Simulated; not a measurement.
# CH4BNO: trial inputs and their diagnosis

3 inputs were typed for CH4BNO. Each is run as it stands; the log then has to tell whether the result can be used.

Computed with an electronic-structure code, Gaussian basis. Level: the settings change from run to run.

1 further run of the same task is left out (it didn't finish).

**1. The geometry**

An earlier PBE0-D4 in a triple-zeta def2 set relaxation fixed the geometry.

SMILES `BOC=N`, 8 atoms, charge 0, spin multiplicity 1.

Atoms are counted from 1 here; the program's logs count them from 0.

Bond lengths: B1–O2 1.362 Å, B1–H5 1.193 Å, B1–H6 1.194 Å, O2–C3 1.355 Å, C3–N4 1.252 Å, C3–H7 1.092 Å, N4–H8 1.016 Å. Angles: O2–B1–H5 120.2°, O2–B1–H6 115.5°, H5–B1–H6 124.2°, B1–O2–C3 123.2°, O2–C3–N4 121.9°, O2–C3–H7 110.8°, N4–C3–H7 127.3°, C3–N4–H8 110.5°.

**2. Try 1**

File in.yaml:

```yaml
crystal:
  periodic: [false, false, false]
  atoms:
    - {symbol: B, position_ang: [-0.390079, 1.559334, -0.129858]}
    - {symbol: O, position_ang: [0.222460, 0.550700, 0.521940]}
    - {symbol: C, position_ang: [0.512271, -0.789437, 0.125311]}
    - {symbol: N, position_ang: [-0.003526, -1.613729, 0.363148]}
    - {symbol: H, position_ang: [-1.147490, 0.547400, -1.310694]}
    - {symbol: H, position_ang: [-0.930364, 2.514771, 0.219606]}
    - {symbol: H, position_ang: [1.390811, -0.676437, -0.068935]}
    - {symbol: H, position_ang: [0.062198, -2.460603, -0.149465]}
basis:
  gaussian: {orbitals: cc-pVDZ}
total_charge: 1
magnetization: {spin_polarized: true, initial_magnetization: 1}
hamiltonian: {xc: {name: B2PLYP}, dispersion: rvv10}
output: {forces: true}
```

Started as:

```
> dft run in.yaml --threads 2 --pin off --events-out ev --progress --plain --max-ram 4352MiB
```

The log of the run:

```text
Error: invalid value for `hamiltonian.dispersion`: this functional's text states its nonlocal part
```

Run time: 0.05 s. Hardware: 2 threads of Arm Neoverse V1, shared host.

**Diagnosis.** Refused before any calculation. The dispersion term doesn't go with the functional. It also asks for charge 1 and multiplicity 2, another species or state than the molecule above. Its coordinates are also moved off the relaxed structure. Cure: leave the dispersion key out, or pick one that has parameters for this functional, and set charge and spin to those of the species named.

**3. Try 2**

File in.yaml:

```yaml
crystal:
  periodic: [false, false, false]
  atoms:
    - {symbol: B, position_ang: [-0.442377, 0.795113, -0.150314]}
    - {symbol: O, position_ang: [0.253260, 0.421131, 0.266581]}
    - {symbol: C, position_ang: [0.412106, -0.371129, 0.158952]}
    - {symbol: N, position_ang: [-0.157351, -0.885901, 0.119890]}
    - {symbol: H, position_ang: [-0.758642, 0.534395, -0.739255]}
    - {symbol: H, position_ang: [-0.495273, 1.470741, 0.091315]}
    - {symbol: H, position_ang: [1.058127, -0.556548, 0.125239]}
    - {symbol: H, position_ang: [0.099735, -1.686168, 0.058817]}
basis:
  gaussian: {orbitals: "6-31G*"}
hamiltonian: {xc: {name: wB97X}}
```

The command is unchanged.

The log of the run (excerpt; [...] marks lines left out):

```text
Functional definition: wB97X
  name "wB97X"
  cite "Chai & Head-Gordon, J. Chem. Phys. 128, 084106 (2008) doi:10.1063/1.2834918"
  cite "Becke, J. Chem. Phys. 107, 8554 (1997) doi:10.1063/1.475007"
[...]
  # The coefficients of nought are those of the uniform gas.
[...]
      + exact_x_lr(omega)
[...]
      + integral(e_c_pw_opposite_spin*poly(b97_u_opposite, 1, cos1, cos2, cos3, cos4))
799 factors; their error is unknown
178 factors; integrals over basis functions are off by at most 2.0e-6 eV
[...]
mean field -5213.62443031 eV, -191.5971638922 hartree, gradient 1.3e-5 eV, S^2 0.000000; 0 other end points of the search recorded, 0 dependent functions left out
reference -5213.62441367 eV, -191.5971632808 hartree; 15, 15 occupied and 53, 53 virtual orbitals, 799 factors
Total energy: -5213.62441367 eV, -191.5971632808 hartree
```

Run time: 2.1 s. Hardware: 2 threads of Arm Neoverse V1, shared host.

What is wrong: It ended without an error, which proves nothing about the input. The geometry is squeezed well below its size. The shortest distance is 0.67 Å (C3–H7), against 1.02 Å in the relaxed molecule. Its energy is no property of the relaxed molecule. Cure: use the relaxed coordinates.

**4. Try 3**

File in.yaml:

```yaml
crystal:
  periodic: [false, false, false]
  atoms:
    - {symbol: B, position_ang: [-0.631967, 1.325189, -0.214735]}
    - {symbol: O, position_ang: [0.422099, 0.701885, 0.380830]}
    - {symbol: C, position_ang: [0.686843, -0.618548, 0.227075]}
    - {symbol: N, position_ang: [-0.224787, -1.476502, 0.199817]}
    - {symbol: H, position_ang: [-1.264403, 0.763421, -1.056079]}
    - {symbol: H, position_ang: [2.063545, -0.495069, 0.478913]}
    - {symbol: H, position_ang: [1.763545, -0.795069, 0.178913]}
    - {symbol: H, position_ang: [0.166224, -2.408811, 0.098029]}
basis:
  gaussian: {orbitals: def2-TZVP, point_charges: [{charge: -1.00, position_ang: [6.078, -0.956, -0.044]}]}
hamiltonian: {xc: {name: r2SCANh}, dispersion: d4}
accuracy: high
output: {forces: true}
```

Launched as before.

The log of the run (excerpt; [...] marks lines left out):

```text
Functional definition: r2SCANh
  name "r2SCANh"
  cite "Bursch, Neugebauer, Ehlert & Grimme, J. Chem. Phys. 156, 134105 (2022) doi:10.1063/5.0086040"
  cite "Furness, Kaplan, Ning, Perdew & Sun, J. Phys. Chem. Lett. 11, 8208 (2020) doi:10.1021/acs.jpclett.0c02405"
  cite "Furness, Kaplan, Ning, Perdew & Sun, J. Phys. Chem. Lett. 11, 9248 (2020) doi:10.1021/acs.jpclett.0c03077"
  parent r2scan
[...]
2677 factors; integrals over basis functions are off by at most 3.8e-9 eV
[...]
mean field -5304.07793445 eV, -194.9212688577 hartree, gradient 6.7e-8 eV, S^2 0.000000; 1 other end points of the search recorded, 0 dependent functions left out
[...]
reference -5304.07793520 eV, -194.9212688854 hartree; 15, 15 occupied and 133, 133 virtual orbitals, 2677 factors
Total energy: -5304.10954495 eV, -194.9224305222 hartree
Atom 0 at    -0.631967     1.325189    -0.214735 Å, force    -0.611374     0.548209     1.096759 eV/Å
Atom 1 at     0.422099     0.701885     0.380830 Å, force     1.278464    -0.237146    -0.575834 eV/Å
Atom 2 at     0.686843    -0.618548     0.227075 Å, force    -8.676485     2.419282    -2.515962 eV/Å
Atom 3 at    -0.224787    -1.476502     0.199817 Å, force     1.213535    -1.237742     1.211561 eV/Å
Atom 4 at    -1.264403     0.763421    -1.056079 Å, force     0.271344    -0.224085    -0.472127 eV/Å
Atom 5 at     2.063545    -0.495069     0.478913 Å, force    14.341535    11.837148    13.719940 eV/Å
Atom 6 at     1.763545    -0.795069     0.178913 Å, force    -7.379791   -12.796009   -12.403397 eV/Å
Atom 7 at     0.166224    -2.408811     0.098029 Å, force    -0.241029    -0.279129    -0.069209 eV/Å
Dipole moment:     1.099197    -1.072594    -0.072528 e Å
```

It took 21 s on 2 threads of Arm Neoverse V1, shared host; peak memory 0.6 GiB.

What is wrong: The run converged, but a converged run isn't a right one. One atom was put on top of another. The shortest distance is 0.52 Å (H6–H7), against 1.02 Å in the relaxed molecule. Its energy is no property of the relaxed molecule. To mend it, restore the atom's position, and remove the point charge.

**5. How the tries ended**

| try | level | ended | cause | time |
| --- | --- | --- | --- | --- |
| 1 | B2PLYP/cc-pVDZ | refused | the dispersion term doesn't go with the functional | 0.05 s |
| 2 | wB97X/6-31G* | converged | the geometry is squeezed well below its size | 2.1 s |
| 3 | r2SCANh/def2-TZVP | converged | one atom was put on top of another | 21 s |

In words: 1 refused, 2 converged. A refusal costs next to no computing time. The dangerous case is the input that converges on a wrong geometry, charge, spin, basis or grid: often only a look at the input shows it.
